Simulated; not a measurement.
# BAs+ (quartet): one geometry, many settings at distance B1–As2 = 6.679 Å

What do other methods and options give for BAs+ (quartet) at this geometry, and how long do they take?

Computed with an electronic-structure code, Gaussian basis. Level: the settings change from run to run.

19 further runs of the same task are left out: 14 that didn't finish, 5 set aside as unsound or not needed.

**1. The system**

The geometry derives from a PBE0/def2-TZVP stationary point (not a proven minimum). One bond is set to the value named and the two fragments are kept rigid. No spin-orbit coupling is included. The filled d shell of As may be among the frozen orbitals whatever the setting's name suggests; the logs give the count.

2 atoms, charge 1, spin multiplicity 4.

Atoms are counted from 1 here; the program's logs count them from 0.

No contacts short enough for the rule that draws bonds.

**2. BCCD on UHF/cc-pVDZ**

Input file in.yaml:

```yaml
crystal:
  periodic: [false, false, false]
  atoms:
    - {symbol: B, position_ang: [0.000000, 0.000000, 0.000000]}
    - {symbol: As, position_ang: [0.000000, 0.000000, 6.679000]}
basis:
  gaussian: {orbitals: cc-pVDZ}
total_charge: 1
magnetization: {spin_polarized: true, initial_magnetization: 3}
correlation: {method: bccd, electrons: valence}
```

Command:

```console
> dft run in.yaml --threads 1 --pin off --events-out ev --progress --plain --max-ram 2393MiB
```

Output (excerpt; [...] marks lines left out):

```text
Functional definition: HF
  name "HF"
  cite "Fock, Z. Phys. 61, 126 (1930) doi:10.1007/BF01340294"
  parent pbe
[...]
462 factors; integrals over basis functions are off by at most 4.0e-5 eV
[...]
mean field -61454.24276133 eV, -2258.4017662971 hartree, gradient 1.7e-6 eV, S^2 3.750730; 11 other end points of the search recorded, 0 dependent functions left out
determinant -61454.24276133 eV, -2258.4017662971 hartree, with singles and doubles -61458.11263489 eV, -2258.5439815274 hartree
determinant -61452.85697366 eV, -2258.3508395395 hartree, with singles and doubles -61456.41399504 eV, -2258.4815576643 hartree
determinant -61452.85189265 eV, -2258.3506528158 hartree, with singles and doubles -61456.42614182 eV, -2258.4820040502 hartree
determinant -61452.80590185 eV, -2258.3489626851 hartree, with singles and doubles -61456.38093529 eV, -2258.4803427407 hartree
determinant -61452.80513631 eV, -2258.3489345520 hartree, with singles and doubles -61456.38122543 eV, -2258.4803534032 hartree
determinant -61452.80455893 eV, -2258.3489133335 hartree, with singles and doubles -61456.38050736 eV, -2258.4803270147 hartree
10 core orbitals not correlated: weight in the atoms' cores, before any rotation towards them, 1.000 or more for the frozen orbitals, at most 0.000 for the correlated occupied ones
reference -61454.24276133 eV, -2258.4017662971 hartree; 10, 7 occupied and 21, 24 virtual orbitals, 462 factors
second order -2.77634083 eV of doubles, -0.00000000 eV of singles
cycle   1  -3.86916453 eV  change    7.1e-4 eV  update   6.9e-4
[...]
cycle   7  -3.86849686 eV  change   -1.1e-5 eV  update   6.9e-6
Total energy: -61458.11125819 eV, -2258.5439309344 hartree
```

Wall time 3.5 s (1 thread of Arm Neoverse V1, shared host).

From the report: ⟨S²⟩ of the determinant 3.751 (pure quartet: 3.75); correlation -3.8685 eV; largest double amplitude 0.15.

**3. CCSD on ROHF/cc-pVDZ**

Edit in.yaml of step 2 so:

```diff
@@ -8,3 +8,4 @@
 total_charge: 1
-magnetization: {spin_polarized: true, initial_magnetization: 3}
-correlation: {method: bccd, electrons: valence}
+magnetization: {spin_polarized: false, initial_magnetization: 3}
+correlation: {method: ccsd, electrons: outside_noble_gas}
+output: {forces: true}
```

The command is unchanged.

Output (excerpt; [...] marks lines left out):

```text
Functional definition: HF
  name "HF"
  cite "Fock, Z. Phys. 61, 126 (1930) doi:10.1007/BF01340294"
  parent pbe
[...]
462 factors; integrals over basis functions are off by at most 4.0e-5 eV
[...]
mean field -61454.22207105 eV, -2258.4010059433 hartree, gradient 2.1e-6 eV, S^2 3.750000; 2 other end points of the search recorded, 0 dependent functions left out
[...]
determinant -61454.22207105 eV, -2258.4010059433 hartree, with singles and doubles -61457.71011847 eV, -2258.5291893218 hartree
determinant -61452.66030839 eV, -2258.3436122240 hartree, with singles and doubles -61456.04855234 eV, -2258.4681278926 hartree
determinant -61452.65456263 eV, -2258.3434010712 hartree, with singles and doubles -61456.04760504 eV, -2258.4680930799 hartree
15 core orbitals not correlated: weight in the atoms' cores, before any rotation towards them, 1.000 or more for the frozen orbitals, at most 0.000 for the correlated occupied ones
reference -61454.22207105 eV, -2258.4010059433 hartree; 5, 2 occupied and 21, 24 virtual orbitals, 462 factors
second order -2.37790672 eV of doubles, -0.00055917 eV of singles
cycle   1  -3.48770974 eV  change    3.4e-4 eV  update   1.4e-4
[...]
cycle   8  -3.48746981 eV  change   -1.3e-6 eV  update   1.3e-6
[...]
Total energy: -61457.70954086 eV, -2258.5291680950 hartree
Atom 0 at     0.000000     0.000000     0.000000 Å, force     0.000000    -0.000000     0.005869 eV/Å
Atom 1 at     0.000000     0.000000     6.679000 Å, force     0.000000    -0.000000    -0.005869 eV/Å
Dipole moment:     0.000000     0.000000    -5.749925 e Å
```

Run time: 2.1 s. Hardware: 1 thread of Arm Neoverse V1, shared host.

From the report: correlation -3.4875 eV; T1 0.007; largest double amplitude 0.15.

**4. MP2 on ROHF/cc-pVDZ**

Edit in.yaml of step 3 so:

```diff
@@ -9,3 +9,3 @@
 magnetization: {spin_polarized: false, initial_magnetization: 3}
-correlation: {method: ccsd, electrons: outside_noble_gas}
+correlation: {method: mp2, electrons: outside_noble_gas}
 output: {forces: true}
```

The command is unchanged.

Output (excerpt; [...] marks lines left out):

```text
Functional definition: HF
  name "HF"
  cite "Fock, Z. Phys. 61, 126 (1930) doi:10.1007/BF01340294"
  parent pbe
[...]
462 factors; integrals over basis functions are off by at most 4.0e-5 eV
[...]
mean field -61454.22207105 eV, -2258.4010059433 hartree, gradient 2.1e-6 eV, S^2 3.750000; 0 other end points of the search recorded, 0 dependent functions left out
[...]
15 core orbitals not correlated: weight in the atoms' cores, before any rotation towards them, 1.000 or more for the frozen orbitals, at most 0.000 for the correlated occupied ones
reference -61454.22207105 eV, -2258.4010059433 hartree; 5, 2 occupied and 21, 24 virtual orbitals, 462 factors
second order -2.37790672 eV of doubles, -0.00055917 eV of singles
[...]
Total energy: -61456.60053695 eV, -2258.4884129528 hartree
Atom 0 at     0.000000     0.000000     0.000000 Å, force     0.000000     0.000000     0.006050 eV/Å
Atom 1 at     0.000000     0.000000     6.679000 Å, force    -0.000000    -0.000000    -0.006050 eV/Å
Dipole moment:     0.000000    -0.000000    -5.749386 e Å
```

Run time: 1.1 s. Hardware: 1 thread of Arm Neoverse V1, shared host.

**5. NEVPT2(3,9)/cc-pVDZ**

Edit in.yaml of step 4 so:

```diff
@@ -9,3 +9,2 @@
 magnetization: {spin_polarized: false, initial_magnetization: 3}
-correlation: {method: mp2, electrons: outside_noble_gas}
-output: {forces: true}
+correlation: {method: sc_nevpt2, electrons: outside_noble_gas, active_space: {window: {electrons: 3, orbitals: 9}}}
```

Launched as before.

Output (excerpt; [...] marks lines left out):

```text
Functional definition: HF
  name "HF"
  cite "Fock, Z. Phys. 61, 126 (1930) doi:10.1007/BF01340294"
  parent pbe
[...]
462 factors; integrals over basis functions are off by at most 4.0e-5 eV
[...]
mean field -61454.22207105 eV, -2258.4010059433 hartree, gradient 2.1e-6 eV, S^2 3.750000; 0 other end points of the search recorded, 0 dependent functions left out
reference -61454.22207105 eV, -2258.4010059433 hartree; 20, 17 occupied and 21, 24 virtual orbitals, 462 factors
state -61454.60342848 eV, -2258.4150205703 hartree
state -61454.60342848 eV, -2258.4150205703 hartree; corrected -61456.60710502 eV, -2258.4886543251 hartree
WARN: 1 active orbitals are nearly empty or full. The corrections depend on them more than the energy does, and are more stable in an active space without them
Total energy: -61456.60710502 eV, -2258.4886543251 hartree
```

It took 6 s on 1 thread of Arm Neoverse V1, shared host.

From the report: 84 determinants; active occupations 0.99, 0.99, 0.99, 0.00, 0.00, 0.00, 0.00, 0.00, 0.00. The report marks this result as in doubt.

**6. CASSCF(5,5)/def2-SVP**

Input file in.yaml:

```yaml
crystal:
  periodic: [false, false, false]
  atoms:
    - {symbol: B, position_ang: [0.000000, 0.000000, 0.000000]}
    - {symbol: As, position_ang: [0.000000, 0.000000, 6.679000]}
basis:
  gaussian: {orbitals: def2-SVP}
total_charge: 1
magnetization: {spin_polarized: false, initial_magnetization: 3}
correlation: {active_space: {window: {electrons: 5, orbitals: 5}}}
```

The command is unchanged.

Output:

```text
Functional definition: HF
  name "HF"
  cite "Fock, Z. Phys. 61, 126 (1930) doi:10.1007/BF01340294"
  parent pbe
  exchange = exact_x
  correlation = 0
460 factors; integrals over basis functions are off by at most 1.4e-4 eV
mean field evaluation 1: about -61446.2415 eV, gradient 9.7e0 eV
mean field evaluation 2: about -61446.2425 eV, gradient 9.7e0 eV
mean field evaluation 4: about -61446.2907 eV, gradient 6.5e0 eV
mean field evaluation 8: about -61446.3909 eV, gradient 4.9e0 eV
mean field -61446.53239806 eV, -2258.1184156731 hartree, gradient 8.6e-7 eV, S^2 3.750000; 0 other end points of the search recorded, 0 dependent functions left out
reference -61446.53239806 eV, -2258.1184156731 hartree; 20, 17 occupied and 26, 29 virtual orbitals, 460 factors
state -61447.17534203 eV, -2258.1420434284 hartree
Total energy: -61447.17534203 eV, -2258.1420434284 hartree
```

Run time: 2.6 s. Hardware: 1 thread of Arm Neoverse V1, shared host.

From the report: 25 determinants; active occupations 1.91, 1.00, 1.00, 1.00, 0.09.

**7. NEVPT2(5,6)/6-31G**

Input file in.yaml:

```yaml
crystal:
  periodic: [false, false, false]
  atoms:
    - {symbol: B, position_ang: [0.000000, 0.000000, 0.000000]}
    - {symbol: As, position_ang: [0.000000, 0.000000, 6.679000]}
basis:
  gaussian: {orbitals: 6-31G}
total_charge: 1
magnetization: {spin_polarized: false, initial_magnetization: 3}
correlation: {method: sc_nevpt2, electrons: all, active_space: {window: {electrons: 5, orbitals: 6}}}
output: {forces: true}
```

The command is unchanged.

Output (excerpt; [...] marks lines left out):

```text
Functional definition: HF
  name "HF"
  cite "Fock, Z. Phys. 61, 126 (1930) doi:10.1007/BF01340294"
  parent pbe
[...]
376 factors; integrals over basis functions are off by at most 6.2e-4 eV
[...]
mean field -61445.85407958 eV, -2258.0934879288 hartree, gradient 3.4e-6 eV, S^2 3.750000; 0 other end points of the search recorded, 0 dependent functions left out
reference -61445.85407958 eV, -2258.0934879288 hartree; 20, 17 occupied and 18, 21 virtual orbitals, 376 factors
state -61446.97397185 eV, -2258.1346432105 hartree
state -61446.97397185 eV, -2258.1346432105 hartree; corrected -61453.00237920 eV, -2258.3561830945 hartree
state -61445.99346708 eV, -2258.0986103250 hartree
state -61445.99346708 eV, -2258.0986103250 hartree; corrected -61452.62044885 eV, -2258.3421474130 hartree
state -61446.97397185 eV, -2258.1346432105 hartree; corrected -61453.00237920 eV, -2258.3561830945 hartree
[...]
Total energy: -61453.00237920 eV, -2258.3561830945 hartree
Atom 0 at     0.000000     0.000000     0.000000 Å, force    -0.000000    -0.000000     0.005722 eV/Å
Atom 1 at     0.000000     0.000000     6.679000 Å, force     0.000000     0.000000    -0.005722 eV/Å
Dipole moment:     0.000000    -0.000000    -5.747529 e Å
```

Run time: 3.6 s. Hardware: 1 thread of Arm Neoverse V1, shared host.

From the report: 24 determinants; active occupations 1.87, 1.00, 1.00, 1.00, 0.07, 0.07.

**8. NEVPT2(9,6)/cc-pVDZ**

Input file in.yaml:

```yaml
crystal:
  periodic: [false, false, false]
  atoms:
    - {symbol: B, position_ang: [0.000000, 0.000000, 0.000000]}
    - {symbol: As, position_ang: [0.000000, 0.000000, 6.679000]}
basis:
  gaussian: {orbitals: cc-pVDZ}
total_charge: 1
magnetization: {spin_polarized: false, initial_magnetization: 3}
correlation: {method: sc_nevpt2, electrons: valence, active_space: {window: {electrons: 9, orbitals: 6}}}
output: {forces: true}
```

Same command.

Output (excerpt; [...] marks lines left out):

```text
Functional definition: HF
  name "HF"
  cite "Fock, Z. Phys. 61, 126 (1930) doi:10.1007/BF01340294"
  parent pbe
[...]
462 factors; integrals over basis functions are off by at most 4.0e-5 eV
[...]
mean field -61454.22207105 eV, -2258.4010059433 hartree, gradient 2.1e-6 eV, S^2 3.750000; 0 other end points of the search recorded, 0 dependent functions left out
reference -61454.22207105 eV, -2258.4010059433 hartree; 20, 17 occupied and 21, 24 virtual orbitals, 462 factors
state -61454.22255482 eV, -2258.4010237216 hartree
state -61454.22255482 eV, -2258.4010237216 hartree; corrected -61456.99547231 eV, -2258.5029265599 hartree
WARN: 3 active orbitals are nearly empty or full. The corrections depend on them more than the energy does, and are more stable in an active space without them
[...]
Total energy: -61456.99547231 eV, -2258.5029265599 hartree
Atom 0 at     0.000000     0.000000     0.000000 Å, force     0.000000     0.000000     0.005673 eV/Å
Atom 1 at     0.000000     0.000000     6.679000 Å, force    -0.000000    -0.000000    -0.005673 eV/Å
Dipole moment:    -0.000000     0.000000    -5.752360 e Å
```

Wall time 1.7 s (1 thread of Arm Neoverse V1, shared host).

From the report: 10 determinants; active occupations 2.00, 2.00, 2.00, 1.00, 1.00, 1.00. The report marks this result as in doubt.

**9. CCSD on ROHF/def2-SVP**

Input file in.yaml:

```yaml
crystal:
  periodic: [false, false, false]
  atoms:
    - {symbol: B, position_ang: [0.000000, 0.000000, 0.000000]}
    - {symbol: As, position_ang: [0.000000, 0.000000, 6.679000]}
basis:
  gaussian: {orbitals: def2-SVP}
total_charge: 1
magnetization: {spin_polarized: false, initial_magnetization: 3}
correlation: {method: ccsd, electrons: all}
```

The command is unchanged.

Output (excerpt; [...] marks lines left out):

```text
Functional definition: HF
  name "HF"
  cite "Fock, Z. Phys. 61, 126 (1930) doi:10.1007/BF01340294"
  parent pbe
[...]
460 factors; integrals over basis functions are off by at most 1.4e-4 eV
[...]
mean field -61446.53239806 eV, -2258.1184156731 hartree, gradient 8.6e-7 eV, S^2 3.750000; 2 other end points of the search recorded, 0 dependent functions left out
[...]
determinant -61446.53239806 eV, -2258.1184156731 hartree, with singles and doubles -61453.99314986 eV, -2258.3925932448 hartree
determinant -61445.06299010 eV, -2258.0644159267 hartree, with singles and doubles -61452.31713850 eV, -2258.3310009633 hartree
determinant -61445.05713609 eV, -2258.0642007957 hartree, with singles and doubles -61452.32400719 eV, -2258.3312533830 hartree
reference -61446.53239806 eV, -2258.1184156731 hartree; 20, 17 occupied and 26, 29 virtual orbitals, 460 factors
second order -6.73503054 eV of doubles, -0.01672993 eV of singles
cycle   1  -7.46040609 eV  change    3.5e-4 eV  update   2.3e-4
[...]
cycle   4  -7.46034223 eV  change    3.6e-5 eV  update   2.2e-5
Total energy: -61453.99274029 eV, -2258.3925781934 hartree
```

Run time: 7 s. Hardware: 1 thread of Arm Neoverse V1, shared host.

From the report: correlation -7.4603 eV; T1 0.005; largest double amplitude 0.16.

**10. CASCI(5,4)/cc-pVDZ**

Input file in.yaml:

```yaml
crystal:
  periodic: [false, false, false]
  atoms:
    - {symbol: B, position_ang: [0.000000, 0.000000, 0.000000]}
    - {symbol: As, position_ang: [0.000000, 0.000000, 6.679000]}
basis:
  gaussian: {orbitals: cc-pVDZ, fitting: {mean_field: def2-universal-jkfit}}
total_charge: 1
magnetization: {spin_polarized: false, initial_magnetization: 3}
correlation: {active_space: {window: {electrons: 5, orbitals: 4}, fixed_orbitals: true, states: [{multiplicity: 4, weights: [1, 1, 0.5]}], root: 2}}
```

The command is unchanged.

Output:

```text
Functional definition: HF
  name "HF"
  cite "Fock, Z. Phys. 61, 126 (1930) doi:10.1007/BF01340294"
  parent pbe
  exchange = exact_x
  correlation = 0
341 factors; integrals over basis functions are off by at most 4.7e-2 eV
mean field evaluation 1: about -61453.9688 eV, gradient 8.0e0 eV
mean field evaluation 2: about -61402.9663 eV, gradient 3.8e1 eV
mean field evaluation 4: about -61454.1067 eV, gradient 4.6e0 eV
mean field evaluation 8: about -61454.1069 eV, gradient 4.6e0 eV
mean field -61454.22178285 eV, -2258.4009953522 hartree, gradient 5.0e-7 eV, S^2 3.750000; 0 other end points of the search recorded, 0 dependent functions left out
reference -61454.22178285 eV, -2258.4009953522 hartree; 20, 17 occupied and 21, 24 virtual orbitals, 341 factors
state -61454.22178285 eV, -2258.4009953522 hartree
state -61445.70008273 eV, -2258.0878286488 hartree
state -61445.63807045 eV, -2258.0855497397 hartree
Total energy: -61445.63807045 eV, -2258.0855497397 hartree
```

Wall time 0.21 s (1 thread of Arm Neoverse V1, shared host).

From the report: 2 determinants; active occupations (of the averaged states) 1.40, 1.40, 1.20, 1.00.

**11. The runs in one table**

Where basis and cores are those of an earlier FCI/cc-pVDZ run (-61457.7366 eV), and the state is the same kind, the miss against it is given. † marks a result that the program doubts.

```
                                            level         correlated  functions  energy (eV)  from FCI (meV)    time
                              BCCD on UHF/cc-pVDZ            valence         41  -61458.1113                   3.5 s
                             CCSD on ROHF/cc-pVDZ  outside noble gas         41  -61457.7095            27.0   2.1 s
                              MP2 on ROHF/cc-pVDZ  outside noble gas         41  -61456.6005          1136.0   1.1 s
                            NEVPT2(3,9)/cc-pVDZ †  outside noble gas         41  -61456.6071          1129.5     6 s
                             CASSCF(5,5)/def2-SVP                            46  -61447.1753                   2.6 s
                                NEVPT2(5,6)/6-31G                all         38  -61453.0024                   3.6 s
                            NEVPT2(9,6)/cc-pVDZ †            valence         41  -61456.9955                   1.7 s
                            CCSD on ROHF/def2-SVP                all         46  -61453.9927                     7 s
CASCI(5,4)/cc-pVDZ (excited root 2 of an average)                            41  -61445.6381                  0.21 s
```

**12. Summary of results**

```
quantity                                                      value
    runs                                                          9
quickest  CASCI(5,4)/cc-pVDZ (excited root 2 of an average), 0.21 s
 slowest                                 CCSD on ROHF/def2-SVP, 7 s
```

In words: Total energies in different bases, with other cores or another treatment of relativity can't be set against each other. CCSD on ROHF/def2-SVP took 33 times as long as CASCI(5,4)/cc-pVDZ (excited root 2 of an average); the jobs differ in more than the method. Among the correlated runs with a miss given, it spans +27 to +1136 meV.
